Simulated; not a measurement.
# B: from a guess to a relaxed structure, part 2 of 3

Where does this trial cell of B go when cell and atoms are let free?

DFT PBE, scalar-relativistic, plane waves, PAW.

## (4) Relaxation on the finer mesh

The end of the coarse run is made exact in the group found at a tolerance of 0.06 Å and reduced to its primitive cell.

File input.yaml:

```yaml
crystal:
  lattice:
    - [2.9926314473, -5.5800358431, 0.0]
    - [2.9926314473, 5.5800358431, 0.0]
    - [0.0, 0.0, 2.857602445]
  atoms:
    - { symbol: B, position: [0.2120111579, 0.2923817802, 0.25] }
    - { symbol: B, position: [0.2923817802, 0.2120111579, 0.75] }
    - { symbol: B, position: [0.5385381118, 0.9407543079, 0.25] }
    - { symbol: B, position: [0.7306665147, 0.2693334853, 0.25] }
    - { symbol: B, position: [0.3732343582, 0.6267656418, 0.25] }
    - { symbol: B, position: [0.2693334853, 0.7306665147, 0.75] }
    - { symbol: B, position: [0.4614618882, 0.0592456921, 0.75] }
    - { symbol: B, position: [0.6267656418, 0.3732343582, 0.75] }
    - { symbol: B, position: [0.7879888421, 0.7076182198, 0.75] }
    - { symbol: B, position: [0.9407543079, 0.5385381118, 0.75] }
    - { symbol: B, position: [0.0592456921, 0.4614618882, 0.25] }
    - { symbol: B, position: [0.7076182198, 0.7879888421, 0.25] }
basis:
  ecutwfc: 420
kpoints:
  mp_grid: { grid: [8, 8, 14] }
hamiltonian:
  xc: pbe
scf:
  occupations: { method: gaussian, width: 0.1 }
output:
  forces: true
  stress: true
  eigenvalues: true
relax:
  adjacent_minimum: "off"
  f_tol: 0.01
  max_steps: 80
  cell: { stress_tol: 0.05 }
```

Launch:

```console
$ dft run input.yaml --threads 1 --pin off --max-ram 2560MiB --backend cpu --events-out ev --progress --plain --runs-dir out
```

Output:

```text
Warning: RAYON_NUM_THREADS=1 ignored (pool sized by the plan → 1); use --threads N
Engine: dft, x86_64-unknown-linux-gnu
Pseudopotentials: kind: paw
Pseudopotential: B, paw, valence charge 3, recommended cutoff 420 eV (normal), B.paw
Functional definition: PBE
  parameter kappa = 0.804
  parameter beta = 0.06672455060314922
  exchange = pbe_x(kappa = kappa, mu = beta*pi^2/3)
  correlation = pbe_c(beta = beta)
Crystal: 12 atoms, lattice volume = 95.438 Å³
Basis set: ecut = 420 eV, 1877 PW (Γ), exchange–correlation on 90×90×40 points (8 copies of the dense FFT grid, shifted against one another)
Bands: 30, of which v1, the nominal top of the filled ones, is band 18 counted from 1 (17 counted from 0)
Symmetry: 8 space group operations
Space group: Cmcm (ITA 63), of the structure as read, at distance tolerance 4.6e-5 Å
k-points: 168 of 896
Non-local potential: B, projectors of the file, l = 0: 2, l = 1: 2, l = 2: 1
PAW form: soft (Blöchl's): semilocal exchange-correlation on the pseudo side does not see the compensation charge
PAW one-centre angular grid: B, 110 points (default); XC on 64 Gauss nodes
Initial density: superposition of atomic densities (neutral atoms: chi_scale 0, normalization atom), corrected by the library's trained network
Initial wavefunctions: pseudopotential atomic-orbital guess
Functional: x = pbe(κ = 0.804, μ = 0.2195149727645171), c = pbe(β = 0.06672455060314922)
SCF iter   1: F=—  HF=-1864.310863 eV  |F-HF|=—  |Δ(HF+E_count)|=         —  Δρ=9.88e-3  dr2=1.48e-1  ethr=1.77e-3  ⟨swp⟩=5.8  Hψ=24762  notcnv=0  defer=243
preconditioner: auto → Kerker (q_TF=auto, 2.319 Å⁻¹)  [metal: Δε(μ)=0.005 eV  Ē_g=11.257 eV  σ=0.100 eV  W_gap=0.03  n_scr=16 (ndim 8)  ℏωp=22.8 eV  f_vac=0.000  D(μ)=2.78/eV (n_scr^D=16)]
SCF iter   2: F=—  HF=-1864.293746 eV  |F-HF|=—  |Δ(HF+E_count)|=   1.71e-2  Δρ=5.54e-3  dr2=5.54e-2  ethr=4.12e-4  ⟨swp⟩=1.0  Hψ=6384  notcnv=0  defer=374
SCF iter   3: F=—  HF=-1864.283764 eV  |F-HF|=—  |Δ(HF+E_count)|=   9.98e-3  Δρ=6.78e-4  dr2=6.89e-4  ethr=1.54e-4  ⟨swp⟩=2.2  Hψ=6690  notcnv=0  defer=374
SCF iter   4: F=—  HF=-1864.283769 eV  |F-HF|=—  |Δ(HF+E_count)|=   4.83e-6  Δρ=1.70e-4  dr2=6.02e-5  ethr=1.91e-6  ⟨swp⟩=2.3  Hψ=7022  notcnv=0  defer=374
SCF iter   5: F=—  HF=-1864.283778 eV  |F-HF|=—  |Δ(HF+E_count)|=   8.64e-6  Δρ=5.02e-5  dr2=3.07e-6  ethr=1.67e-7  ⟨swp⟩=2.6  Hψ=6434  notcnv=0  defer=374
SCF iter   6: F=—  HF=-1864.283780 eV  |F-HF|=—  |Δ(HF+E_count)|=   2.49e-6  Δρ=1.12e-5  dr2=1.22e-7  ethr=8.51e-9  ⟨swp⟩=2.3  Hψ=6805  notcnv=0  defer=374
SCF iter   7: F=-1864.283780 eV  HF=-1864.283780 eV  |F-HF|=1.73e-9  |Δ(HF+E_count)|=   1.25e-7  Δρ=1.71e-6  dr2=2.89e-9  ethr=2.78e-10  ⟨swp⟩=10.3  Hψ=25027  notcnv=0
SCF 1 converged in 7 iterations: F = -1864.283780 eV  dr2 = 2.89e-9
relax step   1: F+E_penalty+E_count = -1864.28378038 eV  Δ(F+E_penalty+E_count) = +0.000e0 eV  max|allowed force component| = 2.619e-1 eV/Å  Δτ_max = 0.0000 Å  P = -0.041 GPa  Ω = 95.438 Å³  (7 SCF iters, dr2 threshold 1.00e-7 eV, accepted)
[... from here on, the SCF cycles and remarks between the steps are left out ...]
relax step   2: F+E_penalty+E_count = -1864.29173880 eV  Δ(F+E_penalty+E_count) = -7.958e-3 eV  max|allowed force component| = 1.720e-1 eV/Å  Δτ_max = 0.0083 Å  P = +0.030 GPa  Ω = 95.383 Å³  energy of the carried Pulay correction = +1.086e-4 eV  (6 SCF iters, dr2 threshold 1.20e-6 eV, accepted)
relax step   3: F+E_penalty+E_count = -1864.29837175 eV  Δ(F+E_penalty+E_count) = -6.633e-3 eV  max|allowed force component| = 7.492e-2 eV/Å  Δτ_max = 0.0157 Å  P = +0.099 GPa  Ω = 95.294 Å³  energy of the carried Pulay correction = +2.826e-4 eV  (6 SCF iters, dr2 threshold 1.20e-6 eV, accepted)
relax step   4: F+E_penalty+E_count = -1864.30533048 eV  Δ(F+E_penalty+E_count) = -6.959e-3 eV  max|allowed force component| = 1.182e-1 eV/Å  Δτ_max = 0.0149 Å  P = +0.320 GPa  Ω = 95.454 Å³  energy of the carried Pulay correction = -3.088e-5 eV  (6 SCF iters, dr2 threshold 3.51e-7 eV, accepted)
relax step   5: F+E_penalty+E_count = -1863.93103384 eV  Δ(F+E_penalty+E_count) = +3.743e-1 eV  max|allowed force component| = 1.205e0 eV/Å  Δτ_max = 0.1467 Å  P = +1.715 GPa  Ω = 97.657 Å³  energy of the carried Pulay correction = -4.286e-3 eV  (6 SCF iters, dr2 threshold 8.73e-7 eV, rejected (line search))
relax step   6: F+E_penalty+E_count = -1864.31115645 eV  Δ(F+E_penalty+E_count) = -5.826e-3 eV  max|allowed force component| = 8.165e-2 eV/Å  Δτ_max = 0.0146 Å  P = -0.014 GPa  Ω = 95.959 Å³  energy of the carried Pulay correction = -1.014e-3 eV  (9 SCF iters, accepted)
relax step   7: F+E_penalty+E_count = -1864.29971436 eV  Δ(F+E_penalty+E_count) = +1.144e-2 eV  max|allowed force component| = 2.895e-1 eV/Å  Δτ_max = 0.0942 Å  P = -0.157 GPa  Ω = 98.380 Å³  energy of the carried Pulay correction = -5.662e-3 eV  (6 SCF iters, dr2 threshold 1.20e-6 eV, rejected (line search))
relax step   8: F+E_penalty+E_count = -1864.32665980 eV  Δ(F+E_penalty+E_count) = -1.550e-2 eV  max|allowed force component| = 6.550e-2 eV/Å  Δτ_max = 0.0471 Å  P = +0.384 GPa  Ω = 96.933 Å³  energy of the carried Pulay correction = -2.899e-3 eV  (8 SCF iters, accepted)
relax step   9: F+E_penalty+E_count = -1864.33581336 eV  Δ(F+E_penalty+E_count) = -9.154e-3 eV  max|allowed force component| = 1.000e-1 eV/Å  Δτ_max = 0.0401 Å  P = -0.754 GPa  Ω = 98.555 Å³  energy of the carried Pulay correction = -5.991e-3 eV  (5 SCF iters, dr2 threshold 1.20e-6 eV, accepted)
relax step  10: F+E_penalty+E_count = -1864.35586135 eV  Δ(F+E_penalty+E_count) = -2.005e-2 eV  max|allowed force component| = 1.106e-1 eV/Å  Δτ_max = 0.0584 Å  P = +0.009 GPa  Ω = 99.627 Å³  energy of the carried Pulay correction = -8.008e-3 eV  (6 SCF iters, dr2 threshold 1.20e-6 eV, accepted)
relax step  11: F+E_penalty+E_count = -1864.41603919 eV  Δ(F+E_penalty+E_count) = -6.018e-2 eV  max|allowed force component| = 1.352e-1 eV/Å  Δτ_max = 0.1099 Å  P = -0.250 GPa  Ω = 102.215 Å³  energy of the carried Pulay correction = -1.279e-2 eV  (7 SCF iters, dr2 threshold 7.64e-7 eV, accepted)
relax step  12: F+E_penalty+E_count = -1864.50574951 eV  Δ(F+E_penalty+E_count) = -8.971e-2 eV  max|allowed force component| = 4.697e-1 eV/Å  Δτ_max = 0.1651 Å  P = -0.202 GPa  Ω = 106.133 Å³  energy of the carried Pulay correction = -1.979e-2 eV  (6 SCF iters, dr2 threshold 1.20e-6 eV, accepted)
relax step  13: F+E_penalty+E_count = -1864.46190674 eV  Δ(F+E_penalty+E_count) = +4.384e-2 eV  max|allowed force component| = 1.026e0 eV/Å  Δτ_max = 0.1887 Å  P = +0.812 GPa  Ω = 109.444 Å³  energy of the carried Pulay correction = -2.550e-2 eV  (6 SCF iters, dr2 threshold 1.20e-6 eV, rejected (line search))
relax step  14: F+E_penalty+E_count = -1864.64842576 eV  Δ(F+E_penalty+E_count) = -1.427e-1 eV  max|allowed force component| = 2.833e-1 eV/Å  Δτ_max = 0.0590 Å  P = -1.240 GPa  Ω = 106.097 Å³  energy of the carried Pulay correction = -1.973e-2 eV  (9 SCF iters, accepted)
relax step  15: F+E_penalty+E_count = -1864.67314718 eV  Δ(F+E_penalty+E_count) = -2.472e-2 eV  max|allowed force component| = 5.777e-1 eV/Å  Δτ_max = 0.0870 Å  P = +0.595 GPa  Ω = 106.020 Å³  energy of the carried Pulay correction = -1.959e-2 eV  (6 SCF iters, dr2 threshold 1.20e-6 eV, accepted)
relax step  16: F+E_penalty+E_count = -1864.72946464 eV  Δ(F+E_penalty+E_count) = -5.632e-2 eV  max|allowed force component| = 2.653e-1 eV/Å  Δτ_max = 0.0428 Å  P = +0.909 GPa  Ω = 106.233 Å³  energy of the carried Pulay correction = -1.996e-2 eV  (5 SCF iters, dr2 threshold 1.20e-6 eV, accepted)
relax step  17: F+E_penalty+E_count = -1864.73846709 eV  Δ(F+E_penalty+E_count) = -9.002e-3 eV  max|allowed force component| = 2.217e-1 eV/Å  Δτ_max = 0.0188 Å  P = -1.713 GPa  Ω = 108.538 Å³  energy of the carried Pulay correction = -2.395e-2 eV  (5 SCF iters, dr2 threshold 1.20e-6 eV, accepted)
relax step  18: F+E_penalty+E_count = -1864.74333661 eV  Δ(F+E_penalty+E_count) = -4.870e-3 eV  max|allowed force component| = 2.114e-1 eV/Å  Δτ_max = 0.0476 Å  P = +1.111 GPa  Ω = 107.111 Å³  energy of the carried Pulay correction = -2.149e-2 eV  (5 SCF iters, dr2 threshold 1.20e-6 eV, accepted)
relax step  19: F+E_penalty+E_count = -1864.75372266 eV  Δ(F+E_penalty+E_count) = -1.039e-2 eV  max|allowed force component| = 9.078e-2 eV/Å  Δτ_max = 0.0256 Å  P = +0.352 GPa  Ω = 108.019 Å³  energy of the carried Pulay correction = -2.306e-2 eV  (5 SCF iters, dr2 threshold 1.20e-6 eV, accepted)
relax step  20: F+E_penalty+E_count = -1864.75534428 eV  Δ(F+E_penalty+E_count) = -1.622e-3 eV  max|allowed force component| = 3.389e-2 eV/Å  Δτ_max = 0.0093 Å  P = -0.049 GPa  Ω = 108.179 Å³  energy of the carried Pulay correction = -2.334e-2 eV  (5 SCF iters, dr2 threshold 5.15e-7 eV, accepted)
relax step  21: F+E_penalty+E_count = -1864.75553164 eV  Δ(F+E_penalty+E_count) = -1.874e-4 eV  max|allowed force component| = 3.529e-3 eV/Å  Δτ_max = 0.0017 Å  P = -0.025 GPa  Ω = 108.152 Å³  energy of the carried Pulay correction = -2.329e-2 eV  (4 SCF iters, dr2 threshold 7.18e-8 eV, accepted)
relax step  22: F+E_penalty+E_count = -1864.75556434 eV  Δ(F+E_penalty+E_count) = -3.270e-5 eV  max|allowed force component| = 1.259e-3 eV/Å  Δτ_max = 0.0001 Å  P = +0.006 GPa  Ω = 108.136 Å³  energy of the carried Pulay correction = -2.327e-2 eV  (4 SCF iters, dr2 threshold 1.13e-8 eV, accepted)
relax step  23: F+E_penalty+E_count = -1864.82271191 eV  Δ(F+E_penalty+E_count) = -6.715e-2 eV  max|allowed force component| = 1.308e-2 eV/Å  Δτ_max = 0.0000 Å  P = +0.592 GPa  Ω = 108.136 Å³  stress off target by 1.29e0 GPa  SCF on the basis re-selected at this cell (its energy is not comparable with the rows above)  (6 SCF iters)
relax step  24: F+E_penalty+E_count = -1864.82719899 eV  Δ(F+E_penalty+E_count) = -4.487e-3 eV  max|allowed force component| = 2.573e-2 eV/Å  Δτ_max = 0.0146 Å  P = -0.046 GPa  Ω = 109.074 Å³  energy of the carried Pulay correction = -1.879e-3 eV  (5 SCF iters, dr2 threshold 1.20e-6 eV, accepted)
relax step  25: F+E_penalty+E_count = -1864.82717519 eV  Δ(F+E_penalty+E_count) = +2.380e-5 eV  max|allowed force component| = 3.071e-2 eV/Å  Δτ_max = 0.0040 Å  P = -0.001 GPa  Ω = 109.215 Å³  energy of the carried Pulay correction = -2.185e-3 eV  (5 SCF iters, dr2 threshold 1.72e-7 eV, accepted)
relax step  26: F+E_penalty+E_count = -1864.82732882 eV  Δ(F+E_penalty+E_count) = -1.536e-4 eV  max|allowed force component| = 4.814e-3 eV/Å  Δτ_max = 0.0007 Å  P = +0.042 GPa  Ω = 109.173 Å³  energy of the carried Pulay correction = -2.097e-3 eV  (4 SCF iters, dr2 threshold 8.07e-8 eV, accepted)
relax step  27: F+E_penalty+E_count = -1864.82725941 eV  Δ(F+E_penalty+E_count) = +6.941e-5 eV  max|allowed force component| = 2.118e-3 eV/Å  Δτ_max = 0.0003 Å  P = -0.002 GPa  Ω = 109.212 Å³  energy of the carried Pulay correction = -2.171e-3 eV  (4 SCF iters, dr2 threshold 7.42e-9 eV, accepted)
relax step  28: F+E_penalty+E_count = -1864.82964053 eV  Δ(F+E_penalty+E_count) = -2.381e-3 eV  max|allowed force component| = 2.124e-3 eV/Å  Δτ_max = 0.0000 Å  P = +0.005 GPa  Ω = 109.212 Å³  stress off target by 3.79e-2 GPa  SCF on the basis re-selected at this cell (its energy is not comparable with the rows above)  (4 SCF iters)
basis re-selected at this cell: Δ(F+E_penalty+E_count) = -2.381e-3 eV, ΔP = +0.007 GPa vs the last step (what re-selecting the basis moved, of the pressure what is left beyond the Pulay correction that the steps carried, after the strain that the cell walked since its last selection, with what the two solves' SCF thresholds leave and, on support functions, any second-order correction that the steps lacked; it is no measure of the basis error at this ecutwfc). This SCF's stress stands 3.79e-2 GPa from its target on what of the cell is left free (relax.cell.stress_tol is 5.00e-2 GPa) and its largest allowed force component is 2.12e-3 eV/Å (relax.f_tol is 1.00e-2 eV/Å): within both
SCF converged after 4 iterations
Free energy (F): -1864.829641 eV
Harris-Foulkes:  -1864.829641 eV  (|F-HF|=3.41e-11)
Internal energy: -1864.822025 eV  (E = F + TS)
E sigma→0 (E₀):  -1864.825833 eV
Entropy (-TS):   -0.007616 eV (-0.635 meV/atom)
Fermi energy:    6.535765 eV
--- Per-component energies (eV) ---
  E_band       = -0.096833
  E_kinetic    = 583.442749
  E_local      = -840.484223  (includes V_loc(G=0)·N_el)
  E_nonlocal   = 140.356501
  E_hartree    = 301.342228
  E_xc         = -382.907034
  E_vxc        = -453.898270  (∫ρ·V_xc dr)
  E_paw        = -943.339143  (= ΣΔE_a)
  E_vpaw       = -32.198192  (= ΣTr[D̂ρ^β])
  E_aug_tail   = -0.000031  (compensation charges beyond the density's cutoff)
  E_ewald      = -723.233071
  E_smearing   = -0.007616  (= −TS)
  E_closure    = 0.000000  (closes the sum)
  Σ components = -1864.829641   (vs F -1864.829641, Δ=0.00e0)
--- Forces (eV/Å), atoms counted from 1 ---
  atom   1  B     -0.00212444    -0.00202145    -0.00000000
  atom   2  B     -0.00212444     0.00202145    -0.00000000
  atom   3  B     -0.00158750     0.00089864    -0.00000000
  atom   4  B      0.00000000     0.00170145     0.00000000
  atom   5  B      0.00000000    -0.00044290     0.00000000
  atom   6  B     -0.00000000    -0.00170145    -0.00000000
  atom   7  B      0.00158750    -0.00089864     0.00000000
  atom   8  B     -0.00000000     0.00044290    -0.00000000
  atom   9  B      0.00212444     0.00202145     0.00000000
  atom  10  B     -0.00158750    -0.00089864    -0.00000000
  atom  11  B      0.00158750     0.00089864     0.00000000
  atom  12  B      0.00212444    -0.00202145     0.00000000
  max |Σ_I F_I| component: 1.43e-17 eV/Å
--- Stress (GPa, compression-positive) ---
        0.008616      -0.000000      -0.000000
       -0.000000       0.037908       0.000000
       -0.000000       0.000000      -0.030226
  P = ⅓ Tr σ = 0.0054 GPa (0.054 kbar)
--- Band table (eV; the first three rows and the last of 168) ---
  k-point 0: bands = ["-9.1390", "-6.8429", "-6.5714", "-5.7621", "-2.6732", "-2.3728", "0.0011", "0.6221", "1.4938", "1.7521", "2.1637", "2.5141", "3.5967", "4.2380", "4.9055", "5.4886", "5.7659", "7.9723", "8.4585", "9.2497", "9.3786", "10.3643", "10.5514", "11.1767", "11.4977", "11.9269", "12.4351", "12.5019", "12.6625", "12.8289"]
[... 3 lines left out ...]
--- Relaxed structure (26 steps of the walk, 23 accepted, 2 SCFs on fresh bases) ---
  F+E_penalty+E_count = -1864.82964053 eV   max|allowed force component| = 2.124e-3 eV/Å   (the final SCF, on the basis selected at the relaxed cell)
  cell:  # Å, volume = 109.2121 Å³
    - [2.964803877499929, -6.436288858103233, 1.31215731913598e-18]
    - [2.964803877499929, 6.436288858103233, 1.312157319135997e-18]
    - [1.2529521357434842e-18, 4.350536407496269e-33, 2.8616032420820208]
  atoms:
    - { symbol: B, position: [0.30932201564547657, 0.3797470564104066, 0.24999999999999997] }
    - { symbol: B, position: [0.3797470564104066, 0.30932201564547657, 0.7499999999999999] }
    - { symbol: B, position: [0.5264607523291818, 0.9461451426899936, 0.24999999999999997] }
    - { symbol: B, position: [0.7336800196918276, 0.26631998030817233, 0.24999999999999997] }
    - { symbol: B, position: [0.3554201616971699, 0.64457983830283, 0.24999999999999997] }
    - { symbol: B, position: [0.26631998030817233, 0.7336800196918276, 0.7499999999999999] }
    - { symbol: B, position: [0.4735392476708181, 0.05385485731000639, 0.7499999999999999] }
    - { symbol: B, position: [0.64457983830283, 0.3554201616971699, 0.7499999999999999] }
    - { symbol: B, position: [0.6906779843545232, 0.6202529435895932, 0.7499999999999999] }
    - { symbol: B, position: [0.9461451426899936, 0.5264607523291818, 0.7499999999999999] }
    - { symbol: B, position: [0.05385485731000639, 0.4735392476708181, 0.24999999999999997] }
    - { symbol: B, position: [0.6202529435895932, 0.6906779843545232, 0.24999999999999997] }
```

Wall time 7.1 min (1 thread of Intel Xeon 6975P-C (Granite Rapids), shared host); peak memory 0.72 GiB.

Relaxation path:

| step | E - E(step 1) (eV/cell) | largest force component (eV/Å) | pressure (GPa) | volume (Å³) |
| --- | --- | --- | --- | --- |
| 1 | 0.0000 | 0.2619 | -0.04 | 95.44 |
| 2 | -0.0080 | 0.1720 | 0.03 | 95.38 |
| 3 | -0.0146 | 0.0749 | 0.10 | 95.29 |
| 4 | -0.0215 | 0.1182 | 0.32 | 95.45 |
| 5 | 0.3527 | 1.2051 | 1.71 | 97.66 |
| 6 | -0.0274 | 0.0817 | -0.01 | 95.96 |
| 7 | -0.0159 | 0.2895 | -0.16 | 98.38 |
| 8 | -0.0429 | 0.0655 | 0.38 | 96.93 |
| 9 | -0.0520 | 0.1000 | -0.75 | 98.55 |
| 10 | -0.0721 | 0.1106 | 0.01 | 99.63 |
| 11 | -0.1323 | 0.1352 | -0.25 | 102.22 |
| 12 | -0.2220 | 0.4697 | -0.20 | 106.13 |
| 13 | -0.1781 | 1.0259 | 0.81 | 109.44 |
| 14 | -0.3646 | 0.2833 | -1.24 | 106.10 |
| 15 | -0.3894 | 0.5777 | 0.59 | 106.02 |
| 16 | -0.4457 | 0.2653 | 0.91 | 106.23 |
| 17 | -0.4547 | 0.2217 | -1.71 | 108.54 |
| 18 | -0.4596 | 0.2114 | 1.11 | 107.11 |
| 19 | -0.4699 | 0.0908 | 0.35 | 108.02 |
| 20 | -0.4716 | 0.0339 | -0.05 | 108.18 |
| 21 | -0.4718 | 0.0035 | -0.02 | 108.15 |
| 22 | -0.4718 | 0.0013 | 0.01 | 108.14 |
| 23 | -0.5389 | 0.0131 | 0.59 | 108.14 |
| 24 | -0.5434 | 0.0257 | -0.05 | 109.07 |
| 25 | -0.5434 | 0.0307 | 0.00 | 109.21 |
| 26 | -0.5435 | 0.0048 | 0.04 | 109.17 |
| 27 | -0.5435 | 0.0021 | 0.00 | 109.21 |
| 28 | -0.5459 | 0.0021 | 0.01 | 109.21 |

Step 1 is the start. Steps 23, 28 each repeat the geometry before them on a plane-wave basis chosen anew, so the energy can jump there without any move. Steps 5, 7, 13 were tried and not accepted.

Lengths and angles in the start's conventional setting:

|  | before | after | change |
| --- | --- | --- | --- |
| a (Å) | 5.985 | 5.930 | -0.9 % |
| b (Å) | 11.160 | 12.873 | +15.3 % |
| c (Å) | 2.858 | 2.862 | +0.1 % |
| volume (Å³/atom) | 7.95 | 9.10 | +14.4 % |
| shortest distance (Å) | 1.657 | 1.634 | -1.4 % |
| space group (0.01 Å) | Cmcm | Cmcm | same |

The run keeps the 8 symmetry operations of the start, so it could not have lowered the symmetry.

[end of part 2 of 3]
